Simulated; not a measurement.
# ScAl3: scans of the energy surface, part 2 of 2

Aim: for ScAl3, get the zone-centre phonons and freeze in mode 4 at growing amplitude.

DFT PBE, scalar-relativistic, plane waves, PAW. The steps go on from the part before.

**10. A run with other settings**

Contents of input.yaml:

```yaml
crystal:
  lattice:
    - [-4.1053305959, 0.0, -4.1053305959]
    - [0.0, -4.1053305959, -4.1053305959]
    - [-4.1053305959, -4.1053305959, 0.0]
  atoms:
    - { symbol: Sc, position: [0.5, 0.5, 0.5] }
    - { symbol: Sc, position: [1.0, 0.0, 1.0] }
    - { symbol: Al, position: [0.5073075723, -0.0073075723, -0.0073075723] }
    - { symbol: Al, position: [-0.0073075723, 0.5073075723, 0.5073075723] }
    - { symbol: Al, position: [0.4963462139, 0.0036537861, 0.4963462139] }
    - { symbol: Al, position: [0.0036537861, 0.4963462139, 0.0036537861] }
    - { symbol: Al, position: [0.0036537861, 0.0036537861, 0.4963462139] }
    - { symbol: Al, position: [0.4963462139, 0.4963462139, 0.0036537861] }
basis:
  ecutwfc: 420
kpoints:
  mp_grid: { grid: [10, 10, 10] }
hamiltonian:
  xc: pbe
  hubbard: { sites: [{ species: Sc, l: d, u_eff: 20.0 }] }
scf:
  occupations: { method: gaussian, width: 0.15 }
  max_iter: 60
output:
  forces: true
  eigenvalues: true
  stress: true
```

On the command line:

```
$ dft run input.yaml --threads 2 --pin off --max-ram 5120MiB --backend cpu --events-out ev --progress --plain --runs-dir out
```

What it wrote, shortened:

```text
Warning: RAYON_NUM_THREADS=2 ignored (pool sized by the plan → 2); use --threads N
Sc: projections on atomic orbitals take those of the free atom [Ne] 3s2 3p6 3d1 4s2, of charge +0.00 (hamiltonian.pseudopotentials.projection_atoms); the dataset's partial waves leave at most 3.7e-7 of an orbital's norm unspanned inside its sphere
[...]
  atom   6  Al    -0.02794483     0.00000000    -0.00000000
  atom   7  Al    -0.00000000     0.00000000    -0.02794483
  atom   8  Al    -0.00000000     0.00000000     0.02794483
[...]
--- Stress (GPa, compression-positive) ---
       29.633297       0.000000      -0.000000
        0.000000      29.695786       0.000000
       -0.000000       0.000000      29.633297
  P = ⅓ Tr σ = 29.6541 GPa (296.541 kbar)
--- Band table (eV; the first three rows and the last of 102) ---
[... band rows left out ...]
[...]
Occupation matrices written to <dir>
```

Wall time 6.3 s (2 threads of AMD EPYC 9R45 (Zen 5), shared host); peak memory 0.99 GiB.

**11. Checking the result**

The program finished normally, with warnings (filled band counts differ across k points). It gives a pressure of 30 GPa, far from the sound run.

In the input, hamiltonian.hubbard.sites is [{species: Sc, l: d, u_eff: 20.0}]. A U of this value distorts the shell's occupations and the levels near the Fermi energy.

To undo it: delete hamiltonian.hubbard.sites.

```
    run     ending                                        energy change  pressure (GPa)  gap (eV)  force (eV/Å)  cycles   time
 step 9  converged                                                    0             0.1      0.00          0.12       6  3.5 s
altered  converged  +2.90 eV/atom (U changed: no physical gain or loss)            29.7      0.00          0.06       7  6.3 s
```

Changing the Hubbard U moves the energy by +2.90 eV/atom, and the pressure goes from 0.1 to 29.7 GPa and the largest force goes from 0.12 to 0.06 eV/Å. The U term adds an energy of its own, so the shift says nothing about which run is better. Cost: 7 SCF cycles against 6, 6.3 s against 3.5 s.

**12. At x = 0.030 Å**

Contents of input.yaml:

```yaml
crystal:
  lattice:
    - [-4.1053305959, 0.0, -4.1053305959]
    - [0.0, -4.1053305959, -4.1053305959]
    - [-4.1053305959, -4.1053305959, 0.0]
  atoms:
    - { symbol: Sc, position: [0.5, 0.5, 0.5] }
    - { symbol: Sc, position: [1.0, 0.0, 1.0] }
    - { symbol: Al, position: [0.4963462139, 0.0036537861, 0.0036537861] }
    - { symbol: Al, position: [0.0036537861, 0.4963462139, 0.4963462139] }
    - { symbol: Al, position: [0.5018268931, -0.0018268931, 0.5018268931] }
    - { symbol: Al, position: [-0.0018268931, 0.5018268931, -0.0018268931] }
    - { symbol: Al, position: [-0.0018268931, -0.0018268931, 0.5018268931] }
    - { symbol: Al, position: [0.5018268931, 0.5018268931, -0.0018268931] }
basis:
  ecutwfc: 420
kpoints:
  mp_grid: { grid: [10, 10, 10] }
hamiltonian:
  xc: pbe
scf:
  occupations: { method: gaussian, width: 0.15 }
output:
  forces: true
  stress: true
  eigenvalues: true
```

On the command line:

```
$ dft run input.yaml --threads 2 --pin off --max-ram 5120MiB --backend cpu --events-out ev --progress --plain --runs-dir out
```

What it wrote, shortened:

```text
Warning: RAYON_NUM_THREADS=2 ignored (pool sized by the plan → 2); use --threads N
[...]
Pseudopotentials: kind: paw
Pseudopotential: Sc, paw, valence charge 11, recommended cutoff 420 eV (normal), Sc.paw
Pseudopotential: Al, paw, valence charge 3, recommended cutoff 420 eV (normal), Al.paw
Functional definition: PBE
[...]
Crystal: 8 atoms, lattice volume = 138.380 Å³
[...]
  atom   5  Al     0.03098707     0.00000000     0.00000000
  atom   6  Al    -0.03098707     0.00000000     0.00000000
  atom   7  Al    -0.00000000     0.00000000    -0.03098707
  atom   8  Al     0.00000000     0.00000000     0.03098707
[...]
--- Stress (GPa, compression-positive) ---
        0.032157       0.000000       0.000000
        0.000000       0.015920       0.000000
       -0.000000       0.000000       0.032157
  P = ⅓ Tr σ = 0.0267 GPa (0.267 kbar)
--- Band table (eV; the first three rows and the last of 102) ---
[... band rows left out ...]
[...]
```

It took 3.6 s on 2 threads of AMD EPYC 9R45 (Zen 5), shared host; peak memory 0.65 GiB.

**13. Changing settings: ecutwfc 200 eV, mp_grid.shift [0.5, 0.5, 0.5]**

Changes to input.yaml since step 12:

```diff
@@ -15,5 +15,5 @@
 basis:
-  ecutwfc: 420
+  ecutwfc: "200 eV"
 kpoints:
-  mp_grid: { grid: [10, 10, 10] }
+  mp_grid: { grid: [10, 10, 10], shift: [0.5, 0.5, 0.5] }
 hamiltonian:
@@ -24,3 +24,3 @@
   forces: true
+  eigenvalues: true
   stress: true
-  eigenvalues: true
```

On the command line:

```
$ dft run input.yaml --threads 2 --pin off --max-ram 5120MiB --backend cpu --events-out ev --progress --plain --runs-dir out
```

What it wrote, shortened:

```text
Warning: basis.ecutwfc = 200 eV is below the records' recommended 420 eV, and the density's cutoff is lower with it unless basis.ecutrho_ratio is high enough to keep the records' density cutoff: compare with a run at a higher cutoff
Warning: crystal.symmetry: narrowed to the stabiliser of the k-point mesh — unitary ops 16 → 4; excluded 12 operations that carry a point of the 10×10×10 mesh (shift [0.5, 0.5, 0.5]) off the mesh (the run samples exactly the mesh kpoints.mp_grid names, as under crystal.symmetry.detect: [...]
Warning: RAYON_NUM_THREADS=2 ignored (pool sized by the plan → 2); use --threads N
[...]
Pseudopotentials: kind: paw
[...]
--- Forces (eV/Å), atoms counted from 1 ---
  atom   1  Sc     0.00009543    -0.00018663     0.00009543
  atom   2  Sc    -0.00009543     0.00018663    -0.00009543
  atom   3  Al     0.00063724     0.04877600     0.00063724
  atom   4  Al    -0.00063724    -0.04877600    -0.00063724
  atom   5  Al     0.02468871     0.00017764     0.00046095
  atom   6  Al    -0.02468871    -0.00017764    -0.00046095
  atom   7  Al    -0.00046095    -0.00017764    -0.02468871
  atom   8  Al     0.00046095     0.00017764     0.02468871
[...]
--- Stress (GPa, compression-positive) ---
        1.379406       0.104402       0.104184
        0.104402       1.363808       0.104402
        0.104184       0.104402       1.379406
  P = ⅓ Tr σ = 1.3742 GPa (13.742 kbar)
--- Band table (eV; the first three rows and the last of 275) ---
[... band rows left out ...]
[...]
```

Run time: 3.5 s. Hardware: 2 threads of AMD EPYC 9R45 (Zen 5), shared host; peak memory 0.59 GiB.

```
    run     ending    energy change  pressure (GPa)  gap (eV)  force (eV/Å)  cycles   time
step 12  converged                0             0.0      0.00          0.06       6  3.6 s
variant  converged  +852.4 meV/atom             1.4      0.00          0.05       7  3.5 s
```

Changing the cutoff and k-point mesh moves the energy by +852.4 meV/atom, and the pressure goes from 0.0 to 1.4 GPa. More than one kind of setting changed, and this run alone doesn't tell their shares apart. The log warns that the cutoff is under what these potentials recommend, so the shift holds truncation error. The variant is not converged in its settings.

**14. Point x = 0.105 Å**

Contents of input.yaml:

```yaml
crystal:
  lattice:
    - [-4.1053305959, 0.0, -4.1053305959]
    - [0.0, -4.1053305959, -4.1053305959]
    - [-4.1053305959, -4.1053305959, 0.0]
  atoms:
    - { symbol: Sc, position: [0.5, 0.5, 0.5] }
    - { symbol: Sc, position: [1.0, 0.0, 1.0] }
    - { symbol: Al, position: [0.4872117485, 0.0127882515, 0.0127882515] }
    - { symbol: Al, position: [0.0127882515, 0.4872117485, 0.4872117485] }
    - { symbol: Al, position: [0.5063941257, -0.0063941257, 0.5063941257] }
    - { symbol: Al, position: [-0.0063941257, 0.5063941257, -0.0063941257] }
    - { symbol: Al, position: [-0.0063941257, -0.0063941257, 0.5063941257] }
    - { symbol: Al, position: [0.5063941257, 0.5063941257, -0.0063941257] }
basis:
  ecutwfc: 420
kpoints:
  mp_grid: { grid: [10, 10, 10] }
hamiltonian:
  xc: pbe
scf:
  occupations: { method: gaussian, width: 0.15 }
output:
  forces: true
  stress: true
  eigenvalues: true
```

On the command line:

```
$ dft run input.yaml --threads 2 --pin off --max-ram 5120MiB --backend cpu --events-out ev --progress --plain --runs-dir out
```

What it wrote, shortened:

```text
[...]
SCF converged after 6 iterations
Free energy (F): -7500.247176 eV
[...]
E sigma→0 (E₀):  -7500.232220 eV
Entropy (-TS):   -0.029912 eV (-3.739 meV/atom)
Fermi energy:    9.128640 eV
[...]
--- Forces (eV/Å), atoms counted from 1 ---
  atom   1  Sc     0.00000000     0.00000000    -0.00000000
  atom   2  Sc     0.00000000     0.00000000     0.00000000
  atom   3  Al     0.00000000     0.21297156     0.00000000
[...]
  atom   6  Al    -0.11249496     0.00000000     0.00000000
  atom   7  Al     0.00000000     0.00000000    -0.11249496
  atom   8  Al    -0.00000000     0.00000000     0.11249496
[...]
--- Stress (GPa, compression-positive) ---
        0.214225       0.000000      -0.000000
        0.000000       0.016310       0.000000
       -0.000000       0.000000       0.214225
  P = ⅓ Tr σ = 0.1483 GPa (1.483 kbar)
--- Band table (eV; the first three rows and the last of 102) ---
[... band rows left out ...]
[...]
```

Wall time 3.4 s (2 threads of AMD EPYC 9R45 (Zen 5), shared host); peak memory 0.65 GiB.

**15. Point x = 0.075 Å**

Contents of input.yaml:

```yaml
crystal:
  lattice:
    - [-4.1053305959, 0.0, -4.1053305959]
    - [0.0, -4.1053305959, -4.1053305959]
    - [-4.1053305959, -4.1053305959, 0.0]
  atoms:
    - { symbol: Sc, position: [0.5, 0.5, 0.5] }
    - { symbol: Sc, position: [1.0, 0.0, 1.0] }
    - { symbol: Al, position: [0.4908655347, 0.0091344653, 0.0091344653] }
    - { symbol: Al, position: [0.0091344653, 0.4908655347, 0.4908655347] }
    - { symbol: Al, position: [0.5045672327, -0.0045672327, 0.5045672327] }
    - { symbol: Al, position: [-0.0045672327, 0.5045672327, -0.0045672327] }
    - { symbol: Al, position: [-0.0045672327, -0.0045672327, 0.5045672327] }
    - { symbol: Al, position: [0.5045672327, 0.5045672327, -0.0045672327] }
basis:
  ecutwfc: 420
kpoints:
  mp_grid: { grid: [10, 10, 10] }
hamiltonian:
  xc: pbe
scf:
  occupations: { method: gaussian, width: 0.15 }
output:
  forces: true
  stress: true
  eigenvalues: true
```

On the command line:

```
$ dft run input.yaml --threads 2 --pin off --max-ram 5120MiB --backend cpu --events-out ev --progress --plain --runs-dir out
```

What it wrote, shortened:

```text
Warning: RAYON_NUM_THREADS=2 ignored (pool sized by the plan → 2); use --threads N
[...]
Pseudopotentials: kind: paw
Pseudopotential: Sc, paw, valence charge 11, recommended cutoff 420 eV (normal), Sc.paw
Pseudopotential: Al, paw, valence charge 3, recommended cutoff 420 eV (normal), Al.paw
Functional definition: PBE
[...]
Crystal: 8 atoms, lattice volume = 138.380 Å³
[...]
  atom   5  Al     0.07881297     0.00000000     0.00000000
  atom   6  Al    -0.07881297     0.00000000    -0.00000000
  atom   7  Al     0.00000000    -0.00000000    -0.07881297
  atom   8  Al    -0.00000000    -0.00000000     0.07881297
[...]
--- Stress (GPa, compression-positive) ---
        0.117233       0.000000       0.000000
        0.000000       0.015983       0.000000
        0.000000       0.000000       0.117233
  P = ⅓ Tr σ = 0.0835 GPa (0.835 kbar)
--- Band table (eV; the first three rows and the last of 102) ---
[... band rows left out ...]
[...]
```

Wall time 3.5 s (2 threads of AMD EPYC 9R45 (Zen 5), shared host); peak memory 0.65 GiB.

**16. Point x = 0.045 Å**

Contents of input.yaml:

```yaml
crystal:
  lattice:
    - [-4.1053305959, 0.0, -4.1053305959]
    - [0.0, -4.1053305959, -4.1053305959]
    - [-4.1053305959, -4.1053305959, 0.0]
  atoms:
    - { symbol: Sc, position: [0.5, 0.5, 0.5] }
    - { symbol: Sc, position: [1.0, 0.0, 1.0] }
    - { symbol: Al, position: [0.4945193208, 0.0054806792, 0.0054806792] }
    - { symbol: Al, position: [0.0054806792, 0.4945193208, 0.4945193208] }
    - { symbol: Al, position: [0.5027403396, -0.0027403396, 0.5027403396] }
    - { symbol: Al, position: [-0.0027403396, 0.5027403396, -0.0027403396] }
    - { symbol: Al, position: [-0.0027403396, -0.0027403396, 0.5027403396] }
    - { symbol: Al, position: [0.5027403396, 0.5027403396, -0.0027403396] }
basis:
  ecutwfc: 420
kpoints:
  mp_grid: { grid: [10, 10, 10] }
hamiltonian:
  xc: pbe
scf:
  occupations: { method: gaussian, width: 0.15 }
output:
  forces: true
  stress: true
  eigenvalues: true
```

On the command line:

```
$ dft run input.yaml --threads 2 --pin off --max-ram 5120MiB --backend cpu --events-out ev --progress --plain --runs-dir out
```

What it wrote, shortened:

```text
Warning: RAYON_NUM_THREADS=2 ignored (pool sized by the plan → 2); use --threads N
[...]
Pseudopotentials: kind: paw
Pseudopotential: Sc, paw, valence charge 11, recommended cutoff 420 eV (normal), Sc.paw
Pseudopotential: Al, paw, valence charge 3, recommended cutoff 420 eV (normal), Al.paw
Functional definition: PBE
[...]
Crystal: 8 atoms, lattice volume = 138.380 Å³
[...]
  atom   5  Al     0.04667263     0.00000000    -0.00000000
  atom   6  Al    -0.04667263     0.00000000     0.00000000
  atom   7  Al    -0.00000000     0.00000000    -0.04667263
  atom   8  Al    -0.00000000     0.00000000     0.04667263
[...]
--- Stress (GPa, compression-positive) ---
        0.052431       0.000000       0.000000
        0.000000       0.015917       0.000000
        0.000000       0.000000       0.052431
  P = ⅓ Tr σ = 0.0403 GPa (0.403 kbar)
--- Band table (eV; the first three rows and the last of 102) ---
[... band rows left out ...]
[...]
```

Wall time 3.6 s (2 threads of AMD EPYC 9R45 (Zen 5), shared host); peak memory 0.65 GiB.

**17. Point x = 0.015 Å**

Contents of input.yaml:

```yaml
crystal:
  lattice:
    - [-4.1053305959, 0.0, -4.1053305959]
    - [0.0, -4.1053305959, -4.1053305959]
    - [-4.1053305959, -4.1053305959, 0.0]
  atoms:
    - { symbol: Sc, position: [0.5, 0.5, 0.5] }
    - { symbol: Sc, position: [1.0, 0.0, 1.0] }
    - { symbol: Al, position: [0.4981731069, 0.0018268931, 0.0018268931] }
    - { symbol: Al, position: [0.0018268931, 0.4981731069, 0.4981731069] }
    - { symbol: Al, position: [0.5009134465, -0.0009134465, 0.5009134465] }
    - { symbol: Al, position: [-0.0009134465, 0.5009134465, -0.0009134465] }
    - { symbol: Al, position: [-0.0009134465, -0.0009134465, 0.5009134465] }
    - { symbol: Al, position: [0.5009134465, 0.5009134465, -0.0009134465] }
basis:
  ecutwfc: 420
kpoints:
  mp_grid: { grid: [10, 10, 10] }
hamiltonian:
  xc: pbe
scf:
  occupations: { method: gaussian, width: 0.15 }
output:
  forces: true
  stress: true
  eigenvalues: true
```

On the command line:

```
$ dft run input.yaml --threads 2 --pin off --max-ram 5120MiB --backend cpu --events-out ev --progress --plain --runs-dir out
```

What it wrote, shortened:

```text
[...]
SCF converged after 6 iterations
Free energy (F): -7500.280591 eV
[...]
E sigma→0 (E₀):  -7500.265839 eV
Entropy (-TS):   -0.029504 eV (-3.688 meV/atom)
Fermi energy:    9.129172 eV
[...]
--- Forces (eV/Å), atoms counted from 1 ---
  atom   1  Sc     0.00000000     0.00000000     0.00000000
  atom   2  Sc     0.00000000    -0.00000000     0.00000000
  atom   3  Al     0.00000000     0.03087501     0.00000000
[...]
  atom   6  Al    -0.01545514     0.00000000     0.00000000
  atom   7  Al    -0.00000000     0.00000000    -0.01545514
  atom   8  Al     0.00000000     0.00000000     0.01545514
[...]
--- Stress (GPa, compression-positive) ---
        0.019985       0.000000       0.000000
        0.000000       0.015926       0.000000
        0.000000       0.000000       0.019985
  P = ⅓ Tr σ = 0.0186 GPa (0.186 kbar)
--- Band table (eV; the first three rows and the last of 102) ---
[... band rows left out ...]
[...]
```

It took 3.6 s on 2 threads of AMD EPYC 9R45 (Zen 5), shared host; peak memory 0.66 GiB.

**18. Variant: chi_scale 0.3, n_extra_bands 8**

Changes to input.yaml since step 17:

```diff
@@ -22,5 +22,7 @@
   occupations: { method: gaussian, width: 0.15 }
+  initial_density: { chi_scale: 0.3 }
+  n_extra_bands: 8
 output:
   forces: true
+  eigenvalues: true
   stress: true
-  eigenvalues: true
```

On the command line:

```
$ dft run input.yaml --threads 2 --pin off --max-ram 5120MiB --backend cpu --events-out ev --progress --plain --runs-dir out
```

What it wrote, shortened:

```text
Warning: RAYON_NUM_THREADS=2 ignored (pool sized by the plan → 2); use --threads N
scf.n_extra_bands = 8 over 20 filled bands (N_el = 40.0): the run solves 28 bands
[...]
Pseudopotentials: kind: paw
Pseudopotential: Sc, paw, valence charge 11, recommended cutoff 420 eV (normal), Sc.paw
Pseudopotential: Al, paw, valence charge 3, recommended cutoff 420 eV (normal), Al.paw
Functional definition: PBE
[...]
Crystal: 8 atoms, lattice volume = 138.380 Å³
[...]
  atom   5  Al     0.01545507     0.00000000     0.00000000
  atom   6  Al    -0.01545507    -0.00000000     0.00000000
  atom   7  Al     0.00000000    -0.00000000    -0.01545507
  atom   8  Al     0.00000000     0.00000000     0.01545507
[...]
--- Stress (GPa, compression-positive) ---
        0.019998       0.000000      -0.000000
        0.000000       0.015937       0.000000
       -0.000000       0.000000       0.019998
  P = ⅓ Tr σ = 0.0186 GPa (0.186 kbar)
--- Band table (eV; the first three rows and the last of 102) ---
[... band rows left out ...]
[...]
```

It took 4.4 s on 2 threads of AMD EPYC 9R45 (Zen 5), shared host; peak memory 0.64 GiB.

```
    run     ending  energy change  pressure (GPa)  gap (eV)  force (eV/Å)  cycles   time
step 17  converged              0             0.0      0.00          0.03       6  3.6 s
variant  converged   0.0 meV/atom             0.0      0.00          0.03       7  4.4 s
```

Same state: the changed start leaves the energy within 0.5 meV/atom. Cost: 7 SCF cycles against 6.

**19. All points together**

The scan, with free energies counted from the undisturbed cell:

```
 x (Å)  ΔE (meV/cell)  force along the mode (eV/Å)  pressure (GPa)
-0.120           44.6                        0.745             0.2
-0.060           11.1                        0.371             0.1
 0.000            0.0                        0.000             0.0
 0.015            0.7                       -0.093             0.0
 0.030            2.8                       -0.185             0.0
 0.045            6.3                       -0.278             0.0
 0.075           17.4                       -0.464             0.1
 0.090           25.0                       -0.557             0.1
 0.105           34.1                       -0.651             0.1
```

Not run, since symmetry makes them alike: 0.120 repeats -0.120, -0.090 repeats 0.090, 0.060 repeats -0.060, -0.030 repeats 0.030. Energy, pressure and gap are the same there.

**20. Results**

The summary covers parts 1 to 2.

| quantity | value |
| --- | --- |
| modes | 24 from 0 to 336 cm⁻¹ |
| harmonic wavenumber of the mode (frozen normal mode) | 144 cm⁻¹ |
| the same from the force at an amplitude of 0.015 Å (frozen normal mode) | 144 cm⁻¹ |
| step 6, run with xc pbe96 (against step 5) | refused |
| step 10, run with hubbard.sites [{species: Sc, l: d, u_eff: 20.0}] (against step 9) | converged, 7 SCF cycles; not a sound result |
| step 13, run with ecutwfc 200 eV, mp_grid.shift [0.5, 0.5, 0.5] (against step 12) | +852.4 meV/atom; the pressure goes from 0.0 to 1.4 GPa |
| step 18, run with chi_scale 0.3, n_extra_bands 8 (against step 17) | 0.0 meV/atom |

In words: Normal modes: no mode of this cell is imaginary beyond 10 cm⁻¹; other wave vectors were not probed. Frozen normal mode: the force at the smallest amplitude gives 144 cm⁻¹ against 144 cm⁻¹ from the phonon run, so the curve is close to a parabola there. The undisturbed cell stays the lowest of the sampled points.
